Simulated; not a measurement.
**The cobalt atom (quartet): wave-function methods side by side, def2-TZVPD**

Aim: climb from Hartree-Fock through coupled cluster and multireference methods for the cobalt atom (quartet) at one geometry and basis, and see what each rung misses.

Program: an electronic-structure code, Gaussian basis. Level of theory: def2-TZVPD, core rule «outside noble gas», up to 9 orbitals frozen. These are calculated values, not measurements.

The runs, in order: UHF; CCSD(T) on ROHF; CCSD(T) on UHF; CISD; CCSDT(Q) on ROHF; CCSDT(Q) on UHF; CASSCF and MRCISD+Q, 9 electrons in 6 orbitals; CASSCF and MRCISD+Q(relaxed), 9 electrons in 6 orbitals; CASSCF and NEVPT4(SD), 9 electrons in 6 orbitals; CASSCF and NEVPT2, 9 electrons in 6 orbitals.

## (1) The atom

A free atom, in its lowest state of this spin that the program finds.

1 atom, charge 0, spin multiplicity 4.

In the tables R marks a restricted open-shell determinant and U an unrestricted one; 'valence' is the active space of 9 electrons in 6 orbitals; energies count from the table's Hartree-Fock row.

## (2) UHF

Contents of in.yaml:

```yaml
crystal:
  periodic: [false, false, false]
  atoms:
    - {symbol: Co, position_ang: [0.000000, 0.000000, 0.000000]}
basis:
  gaussian: {orbitals: def2-TZVPD}
magnetization: {spin_polarized: true, initial_magnetization: 3}
hamiltonian: {xc: hf}
output: {orbitals: {seedname: orbitals}}
```

Started as:

```console
$ dft run in.yaml --threads 1 --pin off --events-out ev --progress --plain --max-ram 2393MiB
```

Output:

```text
Functional definition: HF
  name "HF"
  cite "Fock, Z. Phys. 61, 126 (1930) doi:10.1007/BF01340294"
  parent pbe
  exchange = exact_x
  correlation = 0
315 factors; integrals over basis functions are off by at most 9.3e-5 eV
mean field evaluation 1: about -37585.2272 eV, gradient 3.6e1 eV
mean field evaluation 2: about -37585.2403 eV, gradient 3.6e1 eV
mean field evaluation 4: about -37587.5934 eV, gradient 2.6e0 eV
mean field evaluation 8: about -37587.6715 eV, gradient 8.7e-2 eV
mean field evaluation 16: about -37587.7667 eV, gradient 9.8e-1 eV
mean field evaluation 32: about -37585.4982 eV, gradient 1.2e0 eV
mean field evaluation 64: about -37587.6717 eV, gradient 2.2e-6 eV
mean field evaluation 96: about -37587.9019 eV, gradient 1.0e0 eV
mean field evaluation 128: about -37588.9761 eV, gradient 1.3e1 eV
mean field evaluation 160: about -37589.6358 eV, gradient 6.8e-1 eV
mean field evaluation 192: about -37589.2350 eV, gradient 1.2e-1 eV
mean field evaluation 224: about -37588.2575 eV, gradient 1.5e0 eV
mean field evaluation 256: about -37587.9540 eV, gradient 8.3e-1 eV
mean field evaluation 288: about -37586.2617 eV, gradient 1.1e0 eV
mean field evaluation 320: about -37589.6778 eV, gradient 2.0e-3 eV
mean field evaluation 352: about -37588.0621 eV, gradient 1.4e-3 eV
mean field evaluation 384: about -37570.3686 eV, gradient 4.0e1 eV
mean field -37589.67776685 eV, -1381.3951787329 hartree, gradient 2.1e-5 eV, S^2 3.759509; 6 other end points of the search recorded, 0 dependent functions left out
reference -37589.67776685 eV, -1381.3951787329 hartree; 15, 12 occupied and 33, 36 virtual orbitals, 315 factors
Total energy: -37589.67776685 eV, -1381.3951787329 hartree
```

Wall time 6.5 s (1 thread of Intel Xeon Platinum 8259CL at 2.50GHz, shared host).

From the report: ⟨S²⟩ of the determinant 3.760 (pure quartet: 3.75).

## (3) CCSD(T) on ROHF

Contents of in.yaml:

```yaml
crystal:
  periodic: [false, false, false]
  atoms:
    - {symbol: Co, position_ang: [0.000000, 0.000000, 0.000000]}
basis:
  gaussian: {orbitals: def2-TZVPD}
magnetization: {spin_polarized: false, initial_magnetization: 3}
correlation: {method: ccsd_t, electrons: outside_noble_gas}
```

The command is unchanged.

Output, shortened:

```text
Functional definition: HF
  name "HF"
  cite "Fock, Z. Phys. 61, 126 (1930) doi:10.1007/BF01340294"
  parent pbe
[...]
315 factors; integrals over basis functions are off by at most 9.3e-5 eV
[...]
mean field -37589.49922475 eV, -1381.3886174320 hartree, gradient 4.7e-6 eV, S^2 3.750000; 17 other end points of the search recorded, 0 dependent functions left out
[...]
determinant -37589.49922475 eV, -1381.3886174320 hartree, with singles and doubles -37595.16175324 eV, -1381.5967115158 hartree
determinant -37589.07011229 eV, -1381.3728478398 hartree, with singles and doubles -37594.88897030 eV, -1381.5866869274 hartree
determinant -37587.95014171 eV, -1381.3316896801 hartree, with singles and doubles -37594.42412828 eV, -1381.5696042982 hartree
determinant -37587.79872705 eV, -1381.3261252939 hartree, with singles and doubles -37593.79612268 eV, -1381.5465255183 hartree
determinant -37587.56986301 eV, -1381.3177146957 hartree, with singles and doubles -37594.15525296 eV, -1381.5597233127 hartree
determinant -37586.40313995 eV, -1381.2748384142 hartree, with singles and doubles -37593.16294824 eV, -1381.5232567868 hartree
determinant -37589.49922475 eV, -1381.3886174320 hartree, with singles and doubles -37595.16242984 eV, -1381.5967363801 hartree
determinant -37589.07011229 eV, -1381.3728478398 hartree, with singles and doubles -37594.92656255 eV, -1381.5880684174 hartree
9 core orbitals not correlated: weight in the atoms' cores, before any rotation towards them, 1.000 or more for the frozen orbitals, at most 0.000 for the correlated occupied ones
reference -37589.49922475 eV, -1381.3886174320 hartree; 6, 3 occupied and 33, 36 virtual orbitals, 315 factors
second order -5.36565267 eV of doubles, -0.02855795 eV of singles
cycle   1  -5.66320589 eV  change   -8.1e-7 eV  update   1.4e-6
perturbative correction -0.14140747 eV, -0.0051966287 hartree
Total energy: -37595.30383811 eV, -1381.6019330384 hartree
```

It took 26 s on 1 thread of Intel Xeon Platinum 8259CL at 2.50GHz, shared host.

From the report: correlation -5.8046 eV; T1 0.022; largest double amplitude 0.08.

## (4) CCSD(T) on UHF

Contents of in.yaml:

```yaml
crystal:
  periodic: [false, false, false]
  atoms:
    - {symbol: Co, position_ang: [0.000000, 0.000000, 0.000000]}
basis:
  gaussian: {orbitals: def2-TZVPD}
magnetization: {spin_polarized: true, initial_magnetization: 3}
correlation: {method: ccsd_t, electrons: outside_noble_gas}
```

Same command.

Output, shortened:

```text
Functional definition: HF
  name "HF"
  cite "Fock, Z. Phys. 61, 126 (1930) doi:10.1007/BF01340294"
  parent pbe
[...]
315 factors; integrals over basis functions are off by at most 9.3e-5 eV
[...]
mean field -37589.67776685 eV, -1381.3951787329 hartree, gradient 2.8e-6 eV, S^2 3.759509; 24 other end points of the search recorded, 0 dependent functions left out
determinant -37589.67776685 eV, -1381.3951787329 hartree, with singles and doubles -37595.27389712 eV, -1381.6008327271 hartree
determinant -37589.23515159 eV, -1381.3789129223 hartree, with singles and doubles -37594.98309869 eV, -1381.5901460820 hartree
determinant -37588.06207322 eV, -1381.3358030873 hartree, with singles and doubles -37594.51476836 eV, -1381.5729352599 hartree
determinant -37587.93104851 eV, -1381.3309880178 hartree, with singles and doubles -37593.84999911 eV, -1381.5485054406 hartree
[...]
determinant -37584.87524961 eV, -1381.2186894797 hartree, with singles and doubles -37591.13077281 eV, -1381.4485757171 hartree
determinant -37584.72301186 eV, -1381.2130948455 hartree, with singles and doubles -37591.01549104 eV, -1381.4443391901 hartree
determinant -37589.67776685 eV, -1381.3951787329 hartree, with singles and doubles -37595.27462278 eV, -1381.6008593949 hartree
determinant -37589.23515159 eV, -1381.3789129223 hartree, with singles and doubles -37595.01540484 eV, -1381.5913333113 hartree
9 core orbitals not correlated: weight in the atoms' cores, before any rotation towards them, 1.000 or more for the frozen orbitals, at most 0.000 for the correlated occupied ones
reference -37589.67776685 eV, -1381.3951787329 hartree; 6, 3 occupied and 33, 36 virtual orbitals, 315 factors
second order -5.34857278 eV of doubles, -0.00000000 eV of singles
cycle   1  -5.59685706 eV  change   -1.1e-6 eV  update   1.4e-6
perturbative correction -0.14034591 eV, -0.0051576170 hartree
Total energy: -37595.41496982 eV, -1381.6060170532 hartree
```

It took 36 s on 1 thread of Intel Xeon Platinum 8259CL at 2.50GHz, shared host.

From the report: ⟨S²⟩ of the determinant 3.760 (pure quartet: 3.75); correlation -5.7372 eV; T1 0.018; largest double amplitude 0.08.

## (5) CISD

Contents of in.yaml:

```yaml
crystal:
  periodic: [false, false, false]
  atoms:
    - {symbol: Co, position_ang: [0.000000, 0.000000, 0.000000]}
basis:
  gaussian: {orbitals: def2-TZVPD}
magnetization: {spin_polarized: false, initial_magnetization: 3}
correlation: {active_space: {ras: {orbitals: [3, 3, 33], electrons: 9, max_holes: 2, max_particles: 2}, fixed_orbitals: true}}
```

Launched as before.

Output, shortened:

```text
Functional definition: HF
  name "HF"
  cite "Fock, Z. Phys. 61, 126 (1930) doi:10.1007/BF01340294"
  parent pbe
[...]
315 factors; integrals over basis functions are off by at most 9.3e-5 eV
[...]
mean field -37589.49922475 eV, -1381.3886174320 hartree, gradient 1.5e-6 eV, S^2 3.750000; 15 other end points of the search recorded, 0 dependent functions left out
reference -37589.49922475 eV, -1381.3886174320 hartree; 15, 12 occupied and 33, 36 virtual orbitals, 315 factors
state -37594.84387208 eV, -1381.5850295984 hartree
Total energy: -37594.84387208 eV, -1381.5850295984 hartree
```

It took 18 s on 1 thread of Intel Xeon Platinum 8259CL at 2.50GHz, shared host.

From the report: 16,669 determinants.

## (6) CCSDT(Q) on ROHF

Contents of in.yaml:

```yaml
crystal:
  periodic: [false, false, false]
  atoms:
    - {symbol: Co, position_ang: [0.000000, 0.000000, 0.000000]}
basis:
  gaussian: {orbitals: def2-TZVPD}
magnetization: {spin_polarized: false, initial_magnetization: 3}
correlation: {method: ccsdt_q, electrons: outside_noble_gas}
```

Launched as before.

Output, shortened:

```text
Functional definition: HF
  name "HF"
  cite "Fock, Z. Phys. 61, 126 (1930) doi:10.1007/BF01340294"
  parent pbe
[...]
473 factors; integrals over basis functions are off by at most 3.5e-8 eV
[...]
mean field -37589.49922452 eV, -1381.3886174234 hartree, gradient 3.9e-6 eV, S^2 3.750000; 17 other end points of the search recorded, 0 dependent functions left out
[...]
determinant -37589.49922452 eV, -1381.3886174234 hartree, with singles and doubles -37595.16175761 eV, -1381.5967116763 hartree
determinant -37589.07011206 eV, -1381.3728478315 hartree, with singles and doubles -37594.88897426 eV, -1381.5866870730 hartree
determinant -37587.95014134 eV, -1381.3316896665 hartree, with singles and doubles -37594.42413478 eV, -1381.5696045372 hartree
determinant -37587.79872686 eV, -1381.3261252870 hartree, with singles and doubles -37593.79612575 eV, -1381.5465256311 hartree
[...]
determinant -37586.40313962 eV, -1381.2748384020 hartree, with singles and doubles -37593.16295549 eV, -1381.5232570531 hartree
determinant -37589.49922452 eV, -1381.3886174234 hartree, with singles and doubles -37595.16243426 eV, -1381.5967365428 hartree
determinant -37589.07011206 eV, -1381.3728478315 hartree, with singles and doubles -37594.92656664 eV, -1381.5880685675 hartree
9 core orbitals not correlated: weight in the atoms' cores, before any rotation towards them, 1.000 or more for the frozen orbitals, at most 0.000 for the correlated occupied ones
reference -37589.49922452 eV, -1381.3886174234 hartree; 6, 3 occupied and 33, 36 virtual orbitals, 473 factors
second order -5.36566982 eV of doubles, -0.02855801 eV of singles
cycle   1  -5.43502549 eV  change   -4.0e-2 eV  update   8.1e-2
[...]
cycle  25  -5.81603324 eV  change   -3.2e-9 eV  update   8.6e-7
perturbative correction -0.00193530 eV, -0.0000711209 hartree
Total energy: -37595.31719305 eV, -1381.6024238234 hartree
```

Wall time 67 s (1 thread of Intel Xeon Platinum 8259CL at 2.50GHz, shared host); peak memory 0.29 GiB.

From the report: correlation -5.8180 eV; T1 0.022; largest double amplitude 0.09.

## (7) CCSDT(Q) on UHF

Contents of in.yaml:

```yaml
crystal:
  periodic: [false, false, false]
  atoms:
    - {symbol: Co, position_ang: [0.000000, 0.000000, 0.000000]}
basis:
  gaussian: {orbitals: def2-TZVPD}
magnetization: {spin_polarized: true, initial_magnetization: 3}
correlation: {method: ccsdt_q, electrons: outside_noble_gas}
```

Launched as before.

Output, shortened:

```text
Functional definition: HF
  name "HF"
  cite "Fock, Z. Phys. 61, 126 (1930) doi:10.1007/BF01340294"
  parent pbe
[...]
473 factors; integrals over basis functions are off by at most 3.5e-8 eV
[...]
mean field -37589.67776737 eV, -1381.3951787523 hartree, gradient 2.2e-6 eV, S^2 3.759509; 26 other end points of the search recorded, 0 dependent functions left out
determinant -37589.67776737 eV, -1381.3951787523 hartree, with singles and doubles -37595.27390183 eV, -1381.6008329005 hartree
determinant -37589.23515211 eV, -1381.3789129413 hartree, with singles and doubles -37594.98310312 eV, -1381.5901462447 hartree
determinant -37588.06207291 eV, -1381.3358030759 hartree, with singles and doubles -37594.51477457 eV, -1381.5729354883 hartree
determinant -37587.93104903 eV, -1381.3309880370 hartree, with singles and doubles -37593.85000293 eV, -1381.5485055808 hartree
[...]
determinant -37584.87525622 eV, -1381.2186897226 hartree, with singles and doubles -37591.13078830 eV, -1381.4485762865 hartree
determinant -37589.67776737 eV, -1381.3951787523 hartree, with singles and doubles -37595.27462758 eV, -1381.6008595711 hartree
determinant -37589.23515211 eV, -1381.3789129413 hartree, with singles and doubles -37595.01540939 eV, -1381.5913334785 hartree
9 core orbitals not correlated: weight in the atoms' cores, before any rotation towards them, 1.000 or more for the frozen orbitals, at most 0.000 for the correlated occupied ones
reference -37589.67776737 eV, -1381.3951787523 hartree; 6, 3 occupied and 33, 36 virtual orbitals, 473 factors
second order -5.34858896 eV of doubles, -0.00000000 eV of singles
cycle   1  -5.37661258 eV  change   -2.8e-2 eV  update   8.0e-2
[...]
cycle  24  -5.74860848 eV  change    2.2e-8 eV  update   9.6e-7
perturbative correction -0.00282851 eV, -0.0001039457 hartree
Total energy: -37595.42920436 eV, -1381.6065401630 hartree
```

Wall time 79 s (1 thread of Intel Xeon Platinum 8259CL at 2.50GHz, shared host); peak memory 0.26 GiB.

From the report: ⟨S²⟩ of the determinant 3.760 (pure quartet: 3.75); correlation -5.7514 eV; T1 0.018; largest double amplitude 0.07.

[end of part 1 of 2]
